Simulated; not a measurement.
# BaCaHfZrO6: scans of the energy surface, part 2 of 3

The task, for BaCaHfZrO6: trace the energy along mode 22 and relax along both signs of a mode and join the ends by a band.

DFT PBEsol, scalar-relativistic, plane waves, PAW.

## Step 14: Relaxing from the mode frozen in at +0.15 Å

input.yaml reads:

```yaml
crystal:
  lattice:
    - [0.0, 4.1293579506, 4.1293579506]
    - [4.1293579506, 0.0, 4.1293579506]
    - [4.1293579506, 4.1293579506, 0.0]
  atoms:
    - { symbol: Ba, position: [0.25, 0.25, 0.25] }
    - { symbol: Ca, position: [0.75, 0.75, 0.75] }
    - { symbol: Zr, position: [0.5, 0.5, 0.5] }
    - { symbol: Hf, position: [0.0, 0.0, 0.0] }
    - { symbol: O, position: [0.7467201107, 0.2746900152, 0.2239348556] }
    - { symbol: O, position: [0.259346596, 0.740653404, 0.7607217252] }
    - { symbol: O, position: [0.7476542113, 0.7537209179, 0.256984145] }
    - { symbol: O, position: [0.256984145, 0.2416407258, 0.7476542113] }
    - { symbol: O, position: [0.2316065652, 0.7576883719, 0.2670183056] }
    - { symbol: O, position: [0.7576883719, 0.2316065652, 0.7436867573] }
basis:
  ecutwfc: 420
kpoints:
  mp_grid: { grid: [6, 6, 6] }
hamiltonian:
  xc: pbesol
scf:
  occupations: { method: gaussian, width: 0.05 }
output:
  forces: true
  stress: true
  eigenvalues: true
  write_density: true
  write_potential: true
  elf: true
  volumetric_format: npy
relax:
  adjacent_minimum: "off"
  f_tol: 0.01
  max_steps: 60
```

On the command line:

```sh
$ dft run input.yaml --threads 2 --pin off --max-ram 5120MiB --backend cpu --events-out ev --progress --plain --runs-dir out
```

The log of the run:

```text
Warning: output.stress: scf.convergence.dr2_threshold = 1e-7 eV (the SCF's general default) is looser than the 1e-9 eV advised for a printed stress (1e-10 eV for each atom of the cell: 10). What an SCF threshold leaves in a stress goes as its square root, and in the free energy as the threshold itself, and one threshold admits the most on a small cell: of the crystals measured, under no hybrid functional and no lock of the moments, on runs that ended without the residual-converged pass, on stresses that held no estimate of that error, the worst erred by over 100 MPa in a component at 1e-7 eV an atom and by under 5 at 1e-10. Every solve of this run answers to scf.convergence.dr2_threshold, and the tensor of one is reported: a single SCF on the reported geometry and on this run's grids (its basis.xc_grid and basis.ecutrho_ratio typed), with scf.convergence.dr2_threshold at 1e-9 eV or tighter, prints it and tightens no other solve. Else set scf.convergence.dr2_threshold to 1e-9 eV or tighter. The threshold is an SCF's pass mark: one that does not reach it within its budget of iterations ends unconverged, or closes short of it on a stop that the run arms, and scf.convergence.dr2_threshold's page says what that costs each kind of run
Warning: RAYON_NUM_THREADS=2 ignored (pool sized by the plan → 2); use --threads N
Engine: dft, x86_64-unknown-linux-gnu
Pseudopotentials: kind: paw
Pseudopotential: Ba, paw, valence charge 10, recommended cutoff 420 eV (normal), Ba.paw
Pseudopotential: Ca, paw, valence charge 10, recommended cutoff 420 eV (normal), Ca.paw
Pseudopotential: Zr, paw, valence charge 12, recommended cutoff 420 eV (normal), Zr.paw
Pseudopotential: Hf, paw, valence charge 26, recommended cutoff 420 eV (normal), Hf.paw
Pseudopotential: O, paw, valence charge 6, recommended cutoff 420 eV (normal), O.paw
Functional definition: PBEsol
  exchange = pbesol_x
  correlation = pbesol_c
Crystal: 10 atoms, lattice volume = 140.824 Å³
Basis set: ecut = 420 eV, 2733 PW (Γ), exchange–correlation on 80×80×80 points (8 copies of the dense FFT grid, shifted against one another)
Bands: 57, of which v1, the nominal top of the filled ones, is band 47 counted from 1 (46 counted from 0)
Symmetry: 1 space group operations
Space group: P1 (ITA 1), of the structure as read, at distance tolerance 5.2e-5 Å
k-points: 112 of 216 (time reversal used)
Non-local potential: Ba, projectors of the file, l = 0: 3, l = 1: 2, l = 2: 2, l = 3: 2
Non-local potential: Ca, projectors of the file, l = 0: 3, l = 1: 2, l = 2: 2
Non-local potential: Zr, projectors of the file, l = 0: 3, l = 1: 2, l = 2: 2, l = 3: 2
Non-local potential: Hf, projectors of the file, l = 0: 3, l = 1: 2, l = 2: 2, l = 3: 3
Non-local potential: O, projectors of the file, l = 0: 2, l = 1: 2, l = 2: 1
PAW form: soft (Blöchl's): semilocal exchange-correlation on the pseudo side does not see the compensation charge
PAW frozen core: Ba, regenerated for the run's functional, and the local potential with it (the file was generated under x = pbe(κ = 0.804, μ = 0.2195149727645171), c = pbe(β = 0.06672455060314922))
PAW frozen core: Ca, regenerated for the run's functional, and the local potential with it (the file was generated under x = pbe(κ = 0.804, μ = 0.2195149727645171), c = pbe(β = 0.06672455060314922))
PAW frozen core: Zr, regenerated for the run's functional, and the local potential with it (the file was generated under x = pbe(κ = 0.804, μ = 0.2195149727645171), c = pbe(β = 0.06672455060314922))
PAW frozen core: Hf, regenerated for the run's functional, and the local potential with it (the file was generated under x = pbe(κ = 0.804, μ = 0.2195149727645171), c = pbe(β = 0.06672455060314922))
PAW frozen core: O, regenerated for the run's functional, and the local potential with it (the file was generated under x = pbe(κ = 0.804, μ = 0.2195149727645171), c = pbe(β = 0.06672455060314922))
PAW one-centre angular grid: Ba, 194 points (default); XC on 64 Gauss nodes
PAW one-centre angular grid: Ca, 110 points (default); XC on 64 Gauss nodes
PAW one-centre angular grid: Zr, 590 points (default); XC on 64 Gauss nodes
PAW one-centre angular grid: Hf, 590 points (default); XC on 64 Gauss nodes
PAW one-centre angular grid: O, 110 points (default); XC on 64 Gauss nodes
Initial density: superposition of atomic densities (neutral atoms: chi_scale 0, normalization atom), corrected by the library's trained network
Initial wavefunctions: pseudopotential atomic-orbital guess
Functional: x = pbesol(κ = 0.804, μ = 0.12345679012345678), c = pbesol(β = 0.046)
SCF iter   1: F=—  HF=-30765.892217 eV  |F-HF|=—  |Δ(HF+E_count)|=         —  Δρ=1.64e-2  dr2=3.28e-1  ethr=1.77e-3  ⟨swp⟩=10.4  Hψ=30528  notcnv=0  defer=9
preconditioner: auto → Resta (q_TF=auto, 2.551 Å⁻¹)  ε∞=4.3  [insulator: Δε(μ)=3.202 eV  Ē_g=16.255 eV  σ=0.050 eV  W_gap=1.00  n_scr=50 (ndim 8)  ℏωp=29.4 eV  f_vac=0.008  D(μ)=0.00/eV (n_scr^D=0)  ε∞_Penn≈4.3]
SCF iter   2: F=—  HF=-30765.810872 eV  |F-HF|=—  |Δ(HF+E_count)|=   8.13e-2  Δρ=3.89e-3  dr2=1.20e-2  ethr=3.49e-4  ⟨swp⟩=2.3  Hψ=12203  notcnv=0  defer=168
SCF iter   3: F=—  HF=-30765.808188 eV  |F-HF|=—  |Δ(HF+E_count)|=   2.68e-3  Δρ=1.23e-3  dr2=1.61e-3  ethr=1.28e-5  ⟨swp⟩=2.0  Hψ=12070  notcnv=0  defer=168
SCF iter   4: F=—  HF=-30765.808231 eV  |F-HF|=—  |Δ(HF+E_count)|=   4.37e-5  Δρ=4.13e-4  dr2=1.64e-4  ethr=1.71e-6  ⟨swp⟩=2.0  Hψ=10987  notcnv=0  defer=168
SCF iter   5: F=—  HF=-30765.808165 eV  |F-HF|=—  |Δ(HF+E_count)|=   6.68e-5  Δρ=1.34e-4  dr2=1.53e-5  ethr=1.74e-7  ⟨swp⟩=2.1  Hψ=10693  notcnv=0  defer=168
SCF iter   6: F=-30765.808172 eV  HF=-30765.808171 eV  |F-HF|=8.00e-7  |Δ(HF+E_count)|=   6.57e-6  Δρ=3.54e-5  dr2=1.57e-6  ethr=2.66e-9  ⟨swp⟩=15.8  Hψ=62262  notcnv=0
SCF 1 converged in 6 iterations: F = -30765.808172 eV  dr2 = 1.57e-6
relax step   1: F+E_penalty+E_count = -30765.80817194 eV  Δ(F+E_penalty+E_count) = +0.000e0 eV  max|allowed force component| = 2.379e-1 eV/Å  Δτ_max = 0.0000 Å  (6 SCF iters, dr2 threshold 2.50e-6 eV, accepted)
Initial density: handed on by an earlier stage of this run
Initial wavefunctions: those handed on with the density
iter 1 solved again at ethr=2.01e-5 eV; its pass at ethr=3.10e-3 eV (dr2=1.89e-2 eV) is discarded
SCF iter   1: F=—  HF=-30765.891137 eV  |F-HF|=—  |Δ(HF+E_count)|=         —  Δρ=5.74e-3  dr2=1.91e-2  ethr=2.01e-5  ⟨swp⟩=1.8  Hψ=20484  notcnv=0  defer=184
preconditioner: auto → Resta (q_TF=auto, 2.551 Å⁻¹)  ε∞=4.2  [insulator: Δε(μ)=3.522 eV  Ē_g=16.315 eV  σ=0.050 eV  W_gap=1.00  n_scr=50 (ndim 8)  ℏωp=29.4 eV  f_vac=0.005  D(μ)=0.00/eV (n_scr^D=0)  ε∞_Penn≈4.2]
SCF iter   2: F=—  HF=-30765.890457 eV  |F-HF|=—  |Δ(HF+E_count)|=   6.81e-4  Δρ=3.07e-3  dr2=6.31e-3  ethr=2.01e-5  ⟨swp⟩=1.0  Hψ=6200  notcnv=0  defer=184
SCF iter   3: F=—  HF=-30765.890864 eV  |F-HF|=—  |Δ(HF+E_count)|=   4.07e-4  Δρ=7.88e-4  dr2=7.56e-4  ethr=6.71e-6  ⟨swp⟩=2.1  Hψ=9274  notcnv=0  defer=184
SCF iter   4: F=—  HF=-30765.890759 eV  |F-HF|=—  |Δ(HF+E_count)|=   1.05e-4  Δρ=2.55e-4  dr2=8.22e-5  ethr=8.04e-7  ⟨swp⟩=2.0  Hψ=10084  notcnv=0  defer=184
SCF iter   5: F=—  HF=-30765.890761 eV  |F-HF|=—  |Δ(HF+E_count)|=   1.79e-6  Δρ=7.03e-5  dr2=6.00e-6  ethr=8.74e-8  ⟨swp⟩=2.0  Hψ=9944  notcnv=0  defer=184
SCF iter   6: F=-30765.890761 eV  HF=-30765.890762 eV  |F-HF|=9.59e-7  |Δ(HF+E_count)|=   1.01e-6  Δρ=3.56e-5  dr2=1.45e-6  ethr=3.76e-9  ⟨swp⟩=17.4  Hψ=61785  notcnv=0
SCF 2 converged in 6 iterations: F = -30765.890761 eV  dr2 = 1.45e-6
relax step   2: F+E_penalty+E_count = -30765.89076064 eV  Δ(F+E_penalty+E_count) = -8.259e-2 eV  max|allowed force component| = 3.149e-1 eV/Å  Δτ_max = 0.0830 Å  (6 SCF iters, dr2 threshold 3.54e-6 eV, accepted)
SCF iter   1: F=—  HF=-30766.191478 eV  |F-HF|=—  |Δ(HF+E_count)|=         —  Δρ=1.52e-2  dr2=1.74e-1  ethr=1.45e-3  ⟨swp⟩=5.9  Hψ=19126  notcnv=0  defer=103
preconditioner: auto → Resta (q_TF=auto, 2.551 Å⁻¹)  ε∞=4.2  [insulator: Δε(μ)=3.754 eV  Ē_g=16.366 eV  σ=0.050 eV  W_gap=1.00  n_scr=50 (ndim 8)  ℏωp=29.4 eV  f_vac=0.005  D(μ)=0.00/eV (n_scr^D=0)  ε∞_Penn≈4.2]
SCF iter   2: F=—  HF=-30766.171529 eV  |F-HF|=—  |Δ(HF+E_count)|=   1.99e-2  Δρ=7.75e-3  dr2=5.50e-2  ethr=1.85e-4  ⟨swp⟩=2.1  Hψ=8440  notcnv=0  defer=303
SCF iter   3: F=—  HF=-30766.170519 eV  |F-HF|=—  |Δ(HF+E_count)|=   1.01e-3  Δρ=3.68e-3  dr2=1.56e-2  ethr=5.85e-5  ⟨swp⟩=2.0  Hψ=10606  notcnv=0  defer=303
SCF iter   4: F=—  HF=-30766.167498 eV  |F-HF|=—  |Δ(HF+E_count)|=   3.02e-3  Δρ=6.94e-4  dr2=6.55e-4  ethr=1.65e-5  ⟨swp⟩=2.0  Hψ=10260  notcnv=0  defer=303
SCF iter   5: F=—  HF=-30766.167574 eV  |F-HF|=—  |Δ(HF+E_count)|=   7.61e-5  Δρ=3.02e-4  dr2=1.12e-4  ethr=6.96e-7  ⟨swp⟩=2.0  Hψ=10286  notcnv=0  defer=303
SCF iter   6: F=—  HF=-30766.167562 eV  |F-HF|=—  |Δ(HF+E_count)|=   1.25e-5  Δρ=1.06e-4  dr2=1.21e-5  ethr=1.19e-7  ⟨swp⟩=2.0  Hψ=11345  notcnv=0  defer=303
SCF iter   7: F=-30766.167565 eV  HF=-30766.167565 eV  |F-HF|=4.50e-7  |Δ(HF+E_count)|=   2.79e-6  Δρ=2.75e-5  dr2=1.06e-6  ethr=6.59e-9  ⟨swp⟩=16.3  Hψ=62160  notcnv=0
SCF 3 converged in 7 iterations: F = -30766.167565 eV  dr2 = 1.06e-6
relax step   3: F+E_penalty+E_count = -30766.16756506 eV  Δ(F+E_penalty+E_count) = -2.768e-1 eV  max|allowed force component| = 2.666e-1 eV/Å  Δτ_max = 0.2000 Å  (7 SCF iters, dr2 threshold 6.20e-6 eV, accepted)
SCF iter   1: F=—  HF=-30766.325296 eV  |F-HF|=—  |Δ(HF+E_count)|=         —  Δρ=1.56e-2  dr2=2.61e-1  ethr=1.87e-3  ⟨swp⟩=5.8  Hψ=19608  notcnv=0  defer=202
preconditioner: auto → Resta (q_TF=auto, 2.551 Å⁻¹)  ε∞=4.2  [insulator: Δε(μ)=3.914 eV  Ē_g=16.457 eV  σ=0.050 eV  W_gap=1.00  n_scr=50 (ndim 8)  ℏωp=29.4 eV  f_vac=0.009  D(μ)=0.00/eV (n_scr^D=0)  ε∞_Penn≈4.2]
SCF iter   2: F=—  HF=-30766.275215 eV  |F-HF|=—  |Δ(HF+E_count)|=   5.01e-2  Δρ=7.74e-3  dr2=7.44e-2  ethr=2.78e-4  ⟨swp⟩=2.6  Hψ=9331  notcnv=0  defer=405
SCF iter   3: F=—  HF=-30766.264987 eV  |F-HF|=—  |Δ(HF+E_count)|=   1.02e-2  Δρ=4.46e-3  dr2=2.44e-2  ethr=7.92e-5  ⟨swp⟩=2.2  Hψ=10859  notcnv=0  defer=405
SCF iter   4: F=—  HF=-30766.260151 eV  |F-HF|=—  |Δ(HF+E_count)|=   4.84e-3  Δρ=8.31e-4  dr2=9.37e-4  ethr=2.60e-5  ⟨swp⟩=2.0  Hψ=10521  notcnv=0  defer=405
SCF iter   5: F=—  HF=-30766.260189 eV  |F-HF|=—  |Δ(HF+E_count)|=   3.82e-5  Δρ=3.50e-4  dr2=1.52e-4  ethr=9.97e-7  ⟨swp⟩=2.0  Hψ=10002  notcnv=0  defer=405
SCF iter   6: F=—  HF=-30766.260180 eV  |F-HF|=—  |Δ(HF+E_count)|=   8.83e-6  Δρ=1.29e-4  dr2=1.88e-5  ethr=5.42e-8  ⟨swp⟩=16.8  Hψ=63005  notcnv=0
SCF iter   7: F=-30766.260186 eV  HF=-30766.260185 eV  |F-HF|=8.51e-7  |Δ(HF+E_count)|=   4.62e-6  Δρ=3.44e-5  dr2=1.51e-6  ethr=2.00e-8  ⟨swp⟩=11.4  Hψ=59077  notcnv=0
SCF 4 converged in 7 iterations: F = -30766.260186 eV  dr2 = 1.51e-6
relax step   4: F+E_penalty+E_count = -30766.26018571 eV  Δ(F+E_penalty+E_count) = -9.262e-2 eV  max|allowed force component| = 3.073e-1 eV/Å  Δτ_max = 0.1920 Å  (7 SCF iters, dr2 threshold 5.10e-5 eV, accepted)
Step cancelled. What follows is not a result of the run: it is the report of the last solve that finished, which converged after 7 SCF iterations.
Free energy (F): -30766.260186 eV
Harris-Foulkes:  -30766.260185 eV  (|F-HF|=8.51e-7)
Internal energy: -30766.260186 eV  (E = F + TS)
E sigma→0 (E₀):  -30766.260186 eV
Fermi energy:    11.603660 eV
--- Per-component energies (eV) ---
  E_band       = -313.455001
  E_kinetic    = 2249.869598
  E_local      = -10493.677411  (includes V_loc(G=0)·N_el)
  E_nonlocal   = -748.256010
  E_hartree    = 4490.299663
  E_xc         = -1201.965337
  E_vxc        = -1328.423883  (∫ρ·V_xc dr)
  E_paw        = -16596.053361  (= ΣΔE_a)
  E_vpaw       = 1026.439427  (= ΣTr[D̂ρ^β])
  E_aug_tail   = 0.014589  (compensation charges beyond the density's cutoff)
  E_ewald      = -8468.390684
  E_core_change = 1.898767  (= ΣΔE_core)
  E_smearing   = -0.000000  (= −TS)
  E_closure    = -0.000000  (closes the sum)
  Σ components = -30766.260186   (vs F -30766.260186, Δ=0.00e0)
--- Forces (eV/Å), atoms counted from 1 ---
  atom   1  Ba     0.02716897     0.10255774    -0.00471191
  atom   2  Ca    -0.00192130     0.01053903    -0.14577419
  atom   3  Zr     0.07667954    -0.26008559     0.04248255
  atom   4  Hf    -0.08862831    -0.27704256     0.04954758
  atom   5  O     -0.01541435     0.30728129    -0.11912061
  atom   6  O     -0.03273390    -0.10775873    -0.06977995
  atom   7  O      0.02111018    -0.01409583    -0.04040231
  atom   8  O     -0.00327812    -0.00194917    -0.00029904
  atom   9  O     -0.15421557     0.12949155     0.15043315
  atom  10  O      0.17130855     0.11065076     0.13768465
  max |Σ_I F_I| component: 4.12e-4 eV/Å
--- Band table (eV; the first three rows and the last of 112) ---
  k-point 0: bands = ["-50.1744", "-37.3175", "-28.4283", "-19.0349", "-18.9941", "-18.9811", "-15.6344", "-15.5642", "-15.5450", "-14.8486", "-9.6215", "-9.6190", "-9.5747", "-6.7060", "-6.2080", "-6.0865", "-5.4882", "-5.4112", "-5.3641", "-0.4346", "-0.4042", "-0.2841", "-0.0401", "-0.0334", "-0.0293", "-0.0244", "-0.0066", "-0.0037", "0.0099", "5.7995", "6.2629", "6.3465", "6.7774", "6.7877", "6.8510", "8.0260", "8.1681", "8.3377", "8.6137", "8.8962", "8.9417", "9.0163", "9.1932", "9.3228", "9.5871", "9.5956", "9.6646", "13.5212", "13.5847", "13.6598", "14.7638", "15.1246", "15.6071", "15.8052", "16.0186", "16.0544", "16.3856"]
  k-point 1: bands = ["-50.1744", "-37.3175", "-28.4283", "-19.0348", "-18.9943", "-18.9810", "-15.6366", "-15.5656", "-15.5502", "-14.8398", "-9.6281", "-9.6198", "-9.5745", "-6.6452", "-6.1666", "-6.0348", "-5.5718", "-5.4752", "-5.4234", "-0.3979", "-0.3536", "-0.2084", "-0.0394", "-0.0334", "-0.0285", "-0.0238", "-0.0050", "0.0007", "0.0188", "5.9334", "6.3693", "6.4258", "6.7389", "6.8512", "6.9449", "7.7625", "8.0128", "8.2127", "8.3822", "8.5358", "8.9353", "9.0313", "9.1999", "9.2771", "9.4538", "9.5373", "9.5625", "13.6773", "13.7735", "13.8945", "15.0529", "15.3378", "15.6879", "15.8536", "15.9721", "16.3104", "16.5388"]
  k-point 2: bands = ["-50.1744", "-37.3175", "-28.4283", "-19.0346", "-18.9948", "-18.9807", "-15.6412", "-15.5690", "-15.5590", "-14.8228", "-9.6395", "-9.6229", "-9.5740", "-6.4712", "-6.0519", "-5.9194", "-5.7908", "-5.6285", "-5.5578", "-0.3392", "-0.2782", "-0.0849", "-0.0381", "-0.0331", "-0.0278", "-0.0237", "-0.0001", "0.0123", "0.1136", "6.2070", "6.5497", "6.7072", "6.8716", "7.0270", "7.1304", "7.2121", "7.6469", "7.8377", "7.9794", "8.0919", "8.4997", "8.9742", "9.0851", "9.1844", "9.3309", "9.4134", "9.4994", "14.1220", "14.2242", "14.3766", "15.2647", "15.5661", "15.7042", "15.8385", "16.1740", "16.6955", "16.8547"]
  k-point 111: bands = ["-50.1744", "-37.3175", "-28.4284", "-19.0347", "-18.9948", "-18.9809", "-15.6502", "-15.5714", "-15.5553", "-14.8150", "-9.6399", "-9.6201", "-9.5786", "-6.2665", "-6.0333", "-5.8953", "-5.8406", "-5.7541", "-5.6877", "-0.3254", "-0.2093", "-0.0845", "-0.0335", "-0.0323", "-0.0282", "-0.0216", "-0.0006", "0.0269", "0.1578", "6.5086", "6.6986", "6.8233", "6.8979", "7.0582", "7.2323", "7.4075", "7.4577", "7.6496", "7.7719", "7.9461", "8.1330", "8.8055", "8.9946", "9.0663", "9.1521", "9.3625", "9.4028", "14.6043", "14.6495", "14.7386", "15.1425", "15.2631", "15.3946", "16.3742", "16.4306", "16.5197", "16.8090"]
End of that report.
Error: SIGTERM received: cancelled by the caller after 4 completed ionic steps
```

Wall time 2.9 min (2 threads of Intel Xeon Platinum 8488C (Sapphire Rapids), shared host).

Time ran out before the run ended; nothing from it is used below.

[end of part 2 of 3]
